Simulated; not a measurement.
# C(012) (R-3m bulk, slab 12 Å thick): simulated STM

Aim: relax C(012) (R-3m bulk, slab 12 Å thick), then simulate its STM images at several biases.

Method: DFT PBE, scalar-relativistic, plane waves, PAW.

## (1) The structure to begin with

It takes space group Pm (No. 6, monoclinic). The conventional cell has a = 11.240 Å, b = 2.460 Å, c = 29.974 Å, α = 90.00°, β = 90.00°, γ = 90.00°. C (site symmetry m) is surrounded by 1 C at 1.42 Å. Around C (site symmetry m) lie 2 C at 1.42 Å. C (site symmetry m) is surrounded by 3 C at 1.42 Å. Only part of the 24 independent sites is listed.

Structure file:

```
CELL_PARAMETERS angstrom
2.46000 0.00000 0.00000
0.00000 11.24009 0.00000
0.00000 0.00000 29.97422
ATOMIC_POSITIONS crystal
C 0.50000 0.82845 0.30026
C 0.50000 0.12366 0.31436
C 0.00000 0.11666 0.33791
C 0.50000 0.81149 0.34721
C 0.00000 0.80450 0.37076
C 0.00000 0.09971 0.38486
C 0.50000 0.09271 0.40841
C 0.00000 0.78755 0.41772
C 0.50000 0.78055 0.44127
C 0.50000 0.07576 0.45537
C 0.00000 0.06876 0.47892
C 0.50000 0.76360 0.48823
C 0.00000 0.75660 0.51177
C 0.00000 0.05181 0.52588
C 0.50000 0.04481 0.54942
C 0.00000 0.73965 0.55873
C 0.50000 0.73265 0.58228
C 0.50000 0.02786 0.59638
C 0.00000 0.02086 0.61993
C 0.50000 0.71570 0.62924
C 0.00000 0.70870 0.65279
C 0.00000 0.00391 0.66689
C 0.50000 0.99691 0.69044
C 0.00000 0.69175 0.69974
```

Slab cut from the bulk at the bulk's listed lattice constants, lower half held.

## (2) Relaxing the atoms

File input.yaml:

```yaml
crystal:
  lattice:
    - [2.45999892, 0.0, 0.0]
    - [0.0, 11.24009334, 0.0]
    - [0.0, 0.0, 29.9742152884]
  atoms:
    - { symbol: C, position: [0.5, 0.82844527, 0.3002580689] }
    - { symbol: C, position: [0.5, 0.12365533, 0.314359159] }
    - { symbol: C, position: [0.0, 0.11665614, 0.3379079791] }
    - { symbol: C, position: [0.5, 0.81149478, 0.3472146992] }
    - { symbol: C, position: [0.0, 0.80449558, 0.3707635093] }
    - { symbol: C, position: [0.0, 0.09970564, 0.3848645994] }
    - { symbol: C, position: [0.5, 0.09270644, 0.4084134195] }
    - { symbol: C, position: [0.0, 0.78754508, 0.4177201396] }
    - { symbol: C, position: [0.5, 0.78054588, 0.4412689597] }
    - { symbol: C, position: [0.5, 0.07575594, 0.4553700498] }
    - { symbol: C, position: [0.0, 0.06875674, 0.4789188699] }
    - { symbol: C, position: [0.5, 0.76359538, 0.4882255899] }
    - { symbol: C, position: [0.0, 0.75659619, 0.5117744101] }
    - { symbol: C, position: [0.0, 0.05180625, 0.5258755001] }
    - { symbol: C, position: [0.5, 0.04480705, 0.5494243203] }
    - { symbol: C, position: [0.0, 0.73964569, 0.5587310403] }
    - { symbol: C, position: [0.5, 0.73264649, 0.5822798604] }
    - { symbol: C, position: [0.5, 0.02785655, 0.5963809505] }
    - { symbol: C, position: [0.0, 0.02085735, 0.6199297706] }
    - { symbol: C, position: [0.5, 0.71569599, 0.6292364907] }
    - { symbol: C, position: [0.0, 0.70869679, 0.6527853008] }
    - { symbol: C, position: [0.0, 0.00390686, 0.6668863909] }
    - { symbol: C, position: [0.5, 0.99690766, 0.690435211] }
    - { symbol: C, position: [0.0, 0.6917463, 0.6997419311] }
basis:
  ecutwfc: 600.0
  fft_grid_basis: typed
kpoints:
  mp_grid: { grid: [10, 3, 1] }
hamiltonian:
  xc: pbe
  pseudopotentials: { kind: paw }
scf:
  occupations: { method: gaussian, width: 0.1 }
output:
  forces: true
  eigenvalues: true
efield:
  axis: 3
  dipole_correction: true
  ramp_width: 0.04
relax:
  adjacent_minimum: "off"
  f_tol: 0.04
  max_steps: 40
  constraints: [{ sites: [0, 1, 2, 3, 4, 5, 6, 7, 8, 9, 10, 11] }]
```

Launch:

```sh
dft run input.yaml --threads 4 --pin off --max-ram 8847MiB --backend cpu --events-out ev --progress --plain --runs-dir out
```

The log of the run:

```text
Warning: RAYON_NUM_THREADS=4 ignored (pool sized by the plan → 4); use --threads N
Engine: dft, aarch64-unknown-linux-gnu
Pseudopotentials: kind: paw
Pseudopotential: C, paw, valence charge 4, recommended cutoff 420 eV (normal), C.paw
Functional definition: PBE
  parameter kappa = 0.804
  parameter beta = 0.06672455060314922
  exchange = pbe_x(kappa = kappa, mu = beta*pi^2/3)
  correlation = pbe_c(beta = beta)
Crystal: 24 atoms, lattice volume = 828.806 Å³
Basis set: ecut = 600 eV, 27511 PW (Γ), exchange–correlation on 40×180×480 points (8 copies of the dense FFT grid, shifted against one another)
Bands: 72, of which v1, the nominal top of the filled ones, is band 48 counted from 1 (47 counted from 0)
Symmetry: 2 space group operations
Space group: Pm (ITA 6), of the structure as read, at distance tolerance 9.4e-5 Å
k-points: 12 of 30 (time reversal used)
Non-local potential: C, projectors of the file, l = 0: 2, l = 1: 2, l = 2: 1
PAW form: soft (Blöchl's): semilocal exchange-correlation on the pseudo side does not see the compensation charge
PAW one-centre angular grid: C, 110 points (default); XC on 64 Gauss nodes
Initial density: superposition of atomic densities (neutral atoms: chi_scale 0, normalization atom), corrected by the library's trained network
Initial wavefunctions: pseudopotential atomic-orbital guess
Functional: x = pbe(κ = 0.804, μ = 0.2195149727645171), c = pbe(β = 0.06672455060314922)
SCF iter   1: F=—  HF=-6007.079133 eV  |F-HF|=—  |Δ(HF+E_count)|=         —  Δρ=1.92e-2  dr2=7.93e0  ethr=1.77e-3  p=0.001 e·Å  D=2.20e-4 V/Å  ΔV_dip=-0.01 eV  dr2_dipole=3.00e-2  V_vac-E_F(+/−)=7.31/7.32 eV  ⟨swp⟩=12.1  Hψ=5782  notcnv=0  defer=136
efield: sawtooth ramp at fractional position 0.9800 (placed from the atoms, in the widest stretch of the axis that holds none; the zero of the levels goes with the place), width 0.0400; the density the first Hamiltonian is built on has a dipole p = 0.001 e·Å; the dipole correction subtracts the counter field D = 2.20e-4 V/Å, which shifts the + side's vacuum level by -0.01 eV against the − side's; the planar-averaged density in the ramp window peaks in size at 9.5e-6 e/Å³
preconditioner: auto → LDOS  [metal: Δε(μ)=0.021 eV  Ē_g=13.697 eV  σ=0.100 eV  W_gap=0.12  n_scr=100 (ndim 8)  ℏωp=12.6 eV  f_vac=0.679  D(μ)=6.32/eV (n_scr^D=34)  β→1.0]
SCF iter   2: F=—  HF=-6012.528887 eV  |F-HF|=—  |Δ(HF+E_count)|=    5.45e0  Δρ=4.86e-2  dr2=8.41e1  ethr=1.77e-3  p=-0.127 e·Å  D=-2.78e-2 V/Å  ΔV_dip=0.83 eV  dr2_dipole=5.88e0  V_vac-E_F(+/−)=7.10/6.27 eV  ⟨swp⟩=3.1  Hψ=1690  notcnv=0  defer=217  recentre
SCF iter   3: F=—  HF=-6006.787173 eV  |F-HF|=—  |Δ(HF+E_count)|=    5.74e0  Δρ=1.36e-2  dr2=1.15e1  ethr=1.77e-3  p=0.059 e·Å  D=1.29e-2 V/Å  ΔV_dip=-0.39 eV  dr2_dipole=6.16e0  V_vac-E_F(+/−)=6.85/7.24 eV  ⟨swp⟩=3.0  Hψ=1580  notcnv=0  defer=186
SCF iter   4: F=—  HF=-6006.521681 eV  |F-HF|=—  |Δ(HF+E_count)|=   2.65e-1  Δρ=5.05e-3  dr2=5.52e-1  ethr=1.77e-3  p=-0.012 e·Å  D=-2.59e-3 V/Å  ΔV_dip=0.08 eV  dr2_dipole=1.33e-1  V_vac-E_F(+/−)=7.06/6.98 eV  ⟨swp⟩=1.9  Hψ=1027  notcnv=0  defer=167
SCF iter   5: F=—  HF=-6006.544071 eV  |F-HF|=—  |Δ(HF+E_count)|=   2.24e-2  Δρ=7.54e-3  dr2=3.09e0  ethr=5.75e-4  p=0.014 e·Å  D=2.95e-3 V/Å  ΔV_dip=-0.09 eV  dr2_dipole=1.33e0  V_vac-E_F(+/−)=6.90/6.98 eV  ⟨swp⟩=2.0  Hψ=800  notcnv=0  defer=185  recentre
SCF iter   6: F=—  HF=-6006.482719 eV  |F-HF|=—  |Δ(HF+E_count)|=   6.14e-2  Δρ=3.07e-3  dr2=2.59e-1  ethr=5.75e-4  p=-0.008 e·Å  D=-1.65e-3 V/Å  ΔV_dip=0.05 eV  dr2_dipole=3.03e-2  V_vac-E_F(+/−)=6.90/6.85 eV  ⟨swp⟩=1.3  Hψ=1011  notcnv=0  defer=188
SCF iter   7: F=—  HF=-6006.498266 eV  |F-HF|=—  |Δ(HF+E_count)|=   1.55e-2  Δρ=5.36e-3  dr2=1.52e0  ethr=2.70e-4  p=0.003 e·Å  D=7.09e-4 V/Å  ΔV_dip=-0.02 eV  dr2_dipole=5.62e-1  V_vac-E_F(+/−)=6.84/6.86 eV  ⟨swp⟩=1.2  Hψ=671  notcnv=0  defer=188  recentre
SCF iter   8: F=—  HF=-6006.480378 eV  |F-HF|=—  |Δ(HF+E_count)|=   1.79e-2  Δρ=1.79e-3  dr2=1.02e-1  ethr=2.70e-4  p=-0.008 e·Å  D=-1.83e-3 V/Å  ΔV_dip=0.05 eV  dr2_dipole=6.63e-4  V_vac-E_F(+/−)=6.84/6.79 eV  ⟨swp⟩=1.7  Hψ=687  notcnv=0  defer=188
SCF iter   9: F=—  HF=-6006.484790 eV  |F-HF|=—  |Δ(HF+E_count)|=   4.41e-3  Δρ=3.25e-3  dr2=3.67e-1  ethr=1.06e-4  p=-0.007 e·Å  D=-1.48e-3 V/Å  ΔV_dip=0.04 eV  dr2_dipole=3.18e-2  V_vac-E_F(+/−)=6.82/6.77 eV  ⟨swp⟩=1.0  Hψ=888  notcnv=0  defer=188  recentre
SCF iter  10: F=—  HF=-6006.477477 eV  |F-HF|=—  |Δ(HF+E_count)|=   7.31e-3  Δρ=6.04e-4  dr2=2.96e-2  ethr=1.06e-4  p=-0.009 e·Å  D=-1.99e-3 V/Å  ΔV_dip=0.06 eV  dr2_dipole=1.44e-2  V_vac-E_F(+/−)=6.82/6.76 eV  ⟨swp⟩=1.0  Hψ=781  notcnv=0  defer=188
SCF iter  11: F=—  HF=-6006.477111 eV  |F-HF|=—  |Δ(HF+E_count)|=   3.66e-4  Δρ=5.72e-4  dr2=1.94e-2  ethr=3.08e-5  p=-0.012 e·Å  D=-2.68e-3 V/Å  ΔV_dip=0.08 eV  dr2_dipole=9.99e-3  V_vac-E_F(+/−)=6.83/6.75 eV  ⟨swp⟩=1.0  Hψ=673  notcnv=0  defer=188
SCF iter  12: F=—  HF=-6006.476933 eV  |F-HF|=—  |Δ(HF+E_count)|=   1.78e-4  Δρ=2.86e-4  dr2=3.35e-3  ethr=2.02e-5  p=-0.011 e·Å  D=-2.45e-3 V/Å  ΔV_dip=0.07 eV  dr2_dipole=1.65e-3  V_vac-E_F(+/−)=6.83/6.76 eV  ⟨swp⟩=1.0  Hψ=673  notcnv=0  defer=188
SCF iter  13: F=—  HF=-6006.476861 eV  |F-HF|=—  |Δ(HF+E_count)|=   7.28e-5  Δρ=1.05e-4  dr2=2.98e-4  ethr=3.49e-6  p=-0.011 e·Å  D=-2.32e-3 V/Å  ΔV_dip=0.07 eV  dr2_dipole=3.22e-5  V_vac-E_F(+/−)=6.84/6.77 eV  ⟨swp⟩=1.0  Hψ=673  notcnv=0  defer=188
SCF iter  14: F=—  HF=-6006.476858 eV  |F-HF|=—  |Δ(HF+E_count)|=   2.98e-6  Δρ=5.86e-5  dr2=7.54e-5  ethr=3.10e-7  p=-0.010 e·Å  D=-2.27e-3 V/Å  ΔV_dip=0.07 eV  dr2_dipole=3.02e-6  V_vac-E_F(+/−)=6.84/6.77 eV  ⟨swp⟩=2.0  Hψ=1012  notcnv=0  defer=188
SCF iter  15: F=-6006.476853 eV  HF=-6006.476856 eV  |F-HF|=2.94e-6  |Δ(HF+E_count)|=   2.05e-6  Δρ=2.30e-5  dr2=9.28e-6  ethr=4.17e-8  p=-0.010 e·Å  D=-2.23e-3 V/Å  ΔV_dip=0.07 eV  dr2_dipole=1.07e-7  V_vac-E_F(+/−)=6.84/6.77 eV  ⟨swp⟩=29.3  Hψ=6788  notcnv=0
SCF 1 converged in 15 iterations: F = -6006.476853 eV  dr2 = 9.28e-6
relax step   1: F+E_penalty+E_count = -6006.47685261 eV  Δ(F+E_penalty+E_count) = +0.000e0 eV  max|allowed force component| = 2.634e0 eV/Å  Δτ_max = 0.0000 Å  (15 SCF iters, dr2 threshold 4.00e-5 eV, accepted)
[... from here on, the SCF cycles and remarks between the steps are left out ...]
relax step   2: F+E_penalty+E_count = -6006.58451843 eV  Δ(F+E_penalty+E_count) = -1.077e-1 eV  max|allowed force component| = 1.629e0 eV/Å  Δτ_max = 0.1904 Å  (7 SCF iters, dr2 threshold 1.00e-4 eV, accepted)
relax step   3: F+E_penalty+E_count = -6006.63694548 eV  Δ(F+E_penalty+E_count) = -5.243e-2 eV  max|allowed force component| = 4.959e-1 eV/Å  Δτ_max = 0.1148 Å  (8 SCF iters, dr2 threshold 1.00e-4 eV, accepted)
relax step   4: F+E_penalty+E_count = -6006.67710185 eV  Δ(F+E_penalty+E_count) = -4.016e-2 eV  max|allowed force component| = 3.866e-1 eV/Å  Δτ_max = 0.1921 Å  (9 SCF iters, dr2 threshold 2.28e-5 eV, accepted)
relax step   5: F+E_penalty+E_count = -6006.76187898 eV  Δ(F+E_penalty+E_count) = -8.478e-2 eV  max|allowed force component| = 8.009e-1 eV/Å  Δτ_max = 0.1941 Å  (10 SCF iters, dr2 threshold 1.39e-5 eV, accepted)
relax step   6: F+E_penalty+E_count = -6006.92399878 eV  Δ(F+E_penalty+E_count) = -1.621e-1 eV  max|allowed force component| = 9.305e-1 eV/Å  Δτ_max = 0.1994 Å  (7 SCF iters, dr2 threshold 1.00e-4 eV, accepted)
relax step   7: F+E_penalty+E_count = -6007.13614056 eV  Δ(F+E_penalty+E_count) = -2.121e-1 eV  max|allowed force component| = 8.839e-1 eV/Å  Δτ_max = 0.1949 Å  (11 SCF iters, dr2 threshold 1.00e-4 eV, accepted)
relax step   8: F+E_penalty+E_count = -6007.29916716 eV  Δ(F+E_penalty+E_count) = -1.630e-1 eV  max|allowed force component| = 4.941e-1 eV/Å  Δτ_max = 0.1960 Å  (7 SCF iters, dr2 threshold 1.00e-4 eV, accepted)
relax step   9: F+E_penalty+E_count = -6007.37042811 eV  Δ(F+E_penalty+E_count) = -7.126e-2 eV  max|allowed force component| = 4.014e-1 eV/Å  Δτ_max = 0.1929 Å  (8 SCF iters, dr2 threshold 7.63e-5 eV, accepted)
relax step  10: F+E_penalty+E_count = -6007.38938698 eV  Δ(F+E_penalty+E_count) = -1.896e-2 eV  max|allowed force component| = 3.725e-1 eV/Å  Δτ_max = 0.2000 Å  (8 SCF iters, dr2 threshold 5.03e-5 eV, accepted)
relax step  11: F+E_penalty+E_count = -6007.39942388 eV  Δ(F+E_penalty+E_count) = -1.004e-2 eV  max|allowed force component| = 2.321e-1 eV/Å  Δτ_max = 0.0909 Å  (6 SCF iters, dr2 threshold 9.15e-5 eV, accepted)
relax step  12: F+E_penalty+E_count = -6007.40477707 eV  Δ(F+E_penalty+E_count) = -5.353e-3 eV  max|allowed force component| = 7.206e-2 eV/Å  Δτ_max = 0.0690 Å  (7 SCF iters, dr2 threshold 2.09e-5 eV, accepted)
relax step  13: F+E_penalty+E_count = -6007.40619831 eV  Δ(F+E_penalty+E_count) = -1.421e-3 eV  max|allowed force component| = 1.632e-2 eV/Å  Δτ_max = 0.0283 Å  (11 SCF iters, accepted)
SCF converged after 11 iterations
Free energy (F): -6007.406198 eV
Harris-Foulkes:  -6007.406198 eV  (|F-HF|=1.54e-8)
Internal energy: -6007.350169 eV  (E = F + TS)
E sigma→0 (E₀):  -6007.378183 eV
Entropy (-TS):   -0.056030 eV (-2.335 meV/atom)
Fermi energy:    -2.693959 eV
Dipole field:    D = 0.031491 V/Å  (p = 0.144238 e·Å, saw-weighted, corrected)
Work function:   Φ+ = 5.8158 eV   Φ− = 6.7597 eV
Levels:          The Fermi level and band energies are counted from a zero that moves with the ramp; work functions are not
--- Per-component energies (eV) ---
  E_band       = -1078.267409
  E_kinetic    = 2148.041683
  E_local      = -63388.769527  (includes V_loc(G=0)·N_el)
  E_nonlocal   = 658.422263
  E_hartree    = 30537.509501
  E_xc         = -1142.054267
  E_vxc        = -1412.825266  (∫ρ·V_xc dr)
  E_paw        = -2380.225782  (= ΣΔE_a)
  E_vpaw       = -158.118719  (= ΣTr[D̂ρ^β])
  E_aug_tail   = 0.000030  (compensation charges beyond the density's cutoff)
  E_efield     = 0.002271  (sawtooth field / dipole correction)
  E_vefield    = -0.022702  (∫n·V_field dr)
  E_ewald      = 27559.723660
  E_smearing   = -0.056030  (= −TS)
  E_closure    = 0.000000  (closes the sum)
  Σ components = -6007.406198   (vs F -6007.406198, Δ=0.00e0)
--- Forces (eV/Å), atoms counted from 1 ---
  atom   1  C      0.00000000    -0.07378170     1.05964256
  atom   2  C      0.00000000    -0.27501160     1.79980331
  atom   3  C      0.00000000     0.21052492    -2.78137927
  atom   4  C      0.00000000     0.36058138    -1.63074283
  atom   5  C      0.00000000    -0.34643857     0.67978336
  atom   6  C      0.00000000     0.19314818     0.92941232
  atom   7  C      0.00000000    -0.24669314    -0.23042314
  atom   8  C      0.00000000     0.19447910    -0.32958169
  atom   9  C      0.00000000    -0.02929656     0.26099003
  atom  10  C      0.00000000    -0.07126181     0.12625115
  atom  11  C      0.00000000     0.60920418     0.20667517
  atom  12  C      0.00000000    -0.55051672    -0.08960071
  atom  13  C      0.00000000     0.00997727     0.00545643
  atom  14  C      0.00000000     0.01468155    -0.00689791
  atom  15  C      0.00000000    -0.01630433    -0.00493992
  atom  16  C      0.00000000    -0.00305323    -0.00393165
  atom  17  C      0.00000000     0.00356312     0.01219750
  atom  18  C      0.00000000    -0.00480521     0.00239360
  atom  19  C      0.00000000     0.00722913     0.01435947
  atom  20  C      0.00000000    -0.00037756    -0.01632160
  atom  21  C      0.00000000     0.00203922     0.00337024
  atom  22  C      0.00000000     0.00486628    -0.00174265
  atom  23  C      0.00000000     0.01399439    -0.01175172
  atom  24  C      0.00000000    -0.00680630     0.00703292
  max |Σ_I F_I| component: 5.80e-5 eV/Å
--- Band table (eV; the first three rows and the last of 12) ---
  k-point 0: bands = ["-22.0881", "-21.9000", "-21.7432", "-21.3655", "-21.0098", "-20.5039", "-20.0047", "-19.3756", "-18.7244", "-18.0260", "-17.3199", "-16.0548", "-15.1591", "-14.3986", "-13.2661", "-12.4506", "-11.2224", "-10.5347", "-10.3170", "-9.9106", "-9.6214", "-9.2030", "-9.0239", "-8.9096", "-8.8423", "-8.7890", "-8.3920", "-8.2926", "-8.2779", "-7.9952", "-7.8906", "-7.7367", "-7.5030", "-7.2673", "-6.9640", "-6.7339", "-6.6390", "-6.6326", "-6.3571", "-6.1887", "-5.8869", "-5.8804", "-5.6936", "-5.5370", "-5.1612", "-4.8811", "-3.0279", "-2.7067", "-2.4733", "-0.2365", "0.3432", "0.8365", "0.8369", "1.0340", "1.5253", "1.9623", "2.0687", "2.2635", "2.7415", "2.7628", "2.9114", "3.1286", "3.4248", "3.4993", "3.6235", "3.7332", "3.8968", "3.9757", "4.1244", "4.2543", "4.3800", "4.5974"]
[... 3 lines left out ...]
--- Relaxed structure (13 steps of the walk, 13 accepted, 0 SCFs on fresh bases) ---
  F+E_penalty+E_count = -6007.40619831 eV   max|allowed force component| = 1.632e-2 eV/Å
  atoms:
    - { symbol: C, position: [0.5, 0.82844527, 0.30025806889999995] }
    - { symbol: C, position: [0.5, 0.12365532999999998, 0.31435915899999994] }
    - { symbol: C, position: [0.0, 0.11665613999999998, 0.3379079790999999] }
    - { symbol: C, position: [0.5, 0.8114947799999999, 0.3472146992] }
    - { symbol: C, position: [0.0, 0.8044955799999999, 0.37076350929999996] }
    - { symbol: C, position: [0.0, 0.09970563999999998, 0.38486459939999995] }
    - { symbol: C, position: [0.5, 0.09270643999999999, 0.4084134195] }
    - { symbol: C, position: [0.0, 0.78754508, 0.41772013959999993] }
    - { symbol: C, position: [0.5, 0.7805458799999999, 0.44126895969999996] }
    - { symbol: C, position: [0.5, 0.07575594, 0.45537004979999995] }
    - { symbol: C, position: [0.0, 0.06875673999999998, 0.47891886989999993] }
    - { symbol: C, position: [0.5, 0.7635953799999999, 0.4882255898999999] }
    - { symbol: C, position: [0.0, 0.7488411978194871, 0.5114997316751614] }
    - { symbol: C, position: [0.0, 0.06913800386425716, 0.5265077962577351] }
    - { symbol: C, position: [0.5, 0.07006143988368811, 0.5503107576423547] }
    - { symbol: C, position: [0.0, 0.7225315711872825, 0.5578233765579145] }
    - { symbol: C, position: [0.5, 0.714606791125079, 0.5815835772941307] }
    - { symbol: C, position: [0.5, 0.060004579400363266, 0.5977539335366118] }
    - { symbol: C, position: [0.0, 0.0455542318378864, 0.62095706995292] }
    - { symbol: C, position: [0.5, 0.7235881854921898, 0.6288833948362041] }
    - { symbol: C, position: [0.0, 0.7443997334011215, 0.6517929225419259] }
    - { symbol: C, position: [0.0, -0.01563665277068451, 0.6632436255309022] }
    - { symbol: C, position: [0.5, 0.9323276537560006, 0.6793633323773295] }
    - { symbol: C, position: [0.0, 0.8122380063139124, 0.6922112303794272] }
```

It took 8.6 min on 4 threads of Arm Neoverse V2, shared host; peak memory 2.7 GiB.

Step by step:

| step | energy from step 1 (eV/cell) | largest force component (eV/Å) |
| --- | --- | --- |
| 1 | 0.0000 | 2.6336 |
| 2 | -0.1077 | 1.6290 |
| 3 | -0.1601 | 0.4959 |
| 4 | -0.2002 | 0.3866 |
| 5 | -0.2850 | 0.8009 |
| 6 | -0.4471 | 0.9305 |
| 7 | -0.6593 | 0.8839 |
| 8 | -0.8223 | 0.4941 |
| 9 | -0.8936 | 0.4014 |
| 10 | -0.9125 | 0.3725 |
| 11 | -0.9226 | 0.2321 |
| 12 | -0.9279 | 0.0721 |
| 13 | -0.9293 | 0.0163 |

Step 1 is the start.

A dipole layer in the vacuum cancels the field that periodic copies would set up if the slab's two faces differ.

Atoms 1, 2, 3, 4, 5, 6, 7, 8, 9, 10, 11, 12 (counted from 1; the input counts from 0) are held at their places.

This gives work function 5.82 eV (top face), 6.76 eV (bottom face); dipole along +c 0.144 e·Å per cell.

(Part 1 of 2 ends here.)
